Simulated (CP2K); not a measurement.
Crystal: GdO.

```xyz
2
Lattice="3.8184 0.0000 0.0000 1.9092 3.3068 0.0000 1.9092 1.1023 3.1177" Properties=species:S:1:pos:R:3 pbc="T T T"
Gd    0.0000    0.0000    0.0000
O     5.7276    3.3068    2.3383
```

Program: CP2K 2026.2. Alike in all runs: task band structure; spin collinear, ferromagnetic start; cell as given; k mesh 9 × 9 × 9.

Problem. Order these runs on this cell by their pressure, lowest first.
A. level LDA; potentials or basis GTH_POTENTIALS Gd GTH-PADE-q18, O GTH-PADE-q6; DZVP-MOLOPT-SR-GTH, DZVP-MOLOPT-PBE-GTH basis; smearing fermi-dirac 0.05 eV; NGRIDS 4; points a segment of the path (NPOINTS) 10; bands added on the path 2; CUTOFF of the grids 600 Ry
B. level r2SCAN; potentials or basis POTENTIAL_UZH Gd GTH-SCAN-q18, O GTH-SCAN-q6; DZVP-MOLOPT-SR-GTH, DZVP-MOLOPT-SCAN-GTH basis; smearing fermi-dirac 0.1 eV; NGRIDS 4; points a segment of the path (NPOINTS) 8; bands added on the path 2; CUTOFF of the grids 850 Ry
C. level PBEsol; potentials or basis GTH_POTENTIALS Gd GTH-PBE-q18; POTENTIAL_UZH O GTH-PBE-q6; DZVP-MOLOPT-SR-GTH, DZVP-MOLOPT-PBE-GTH basis; smearing fermi-dirac 0.1 eV; NGRIDS 5; points a segment of the path (NPOINTS) 10; bands added on the path 6; CUTOFF of the grids 600 Ry
D. level PBE; potentials or basis GTH_POTENTIALS Gd GTH-PBE-q18; POTENTIAL_UZH O GTH-PBE-q6; DZVP-MOLOPT-SR-GTH, DZVP-MOLOPT-PBE-GTH basis; smearing fermi-dirac 0.01 eV; NGRIDS 4; points a segment of the path (NPOINTS) 8; bands added on the path 2; CUTOFF of the grids 600 Ry

Solution. A (-6.5 GPa), C (-3.0 GPa), B (-1.4 GPa), D (0.4 GPa).

Caveats: the basis of atomic orbitals isn't converged, which shifts pressures, moduli and gaps; a cell with one magnetic atom can't hold antiferromagnetic order, which such compounds often take; the potentials were made for another functional, which shifts forces and pressure (some runs).

Wall times with 2 atoms in the input: LDA band structure, 6.9 min; PBEsol band structure, 7.4 min; PBE band structure, 12 min; r2SCAN band structure, 17 min. They ran on 4 threads of Arm Neoverse N1. Launch command: `OMP_NUM_THREADS=4 cp2k.psmp -i gdo_bands.inp -o gdo_bands.out`. The times give a sense of scale, and aren't a controlled comparison. The hosts were shared with other jobs, which can slow a run.
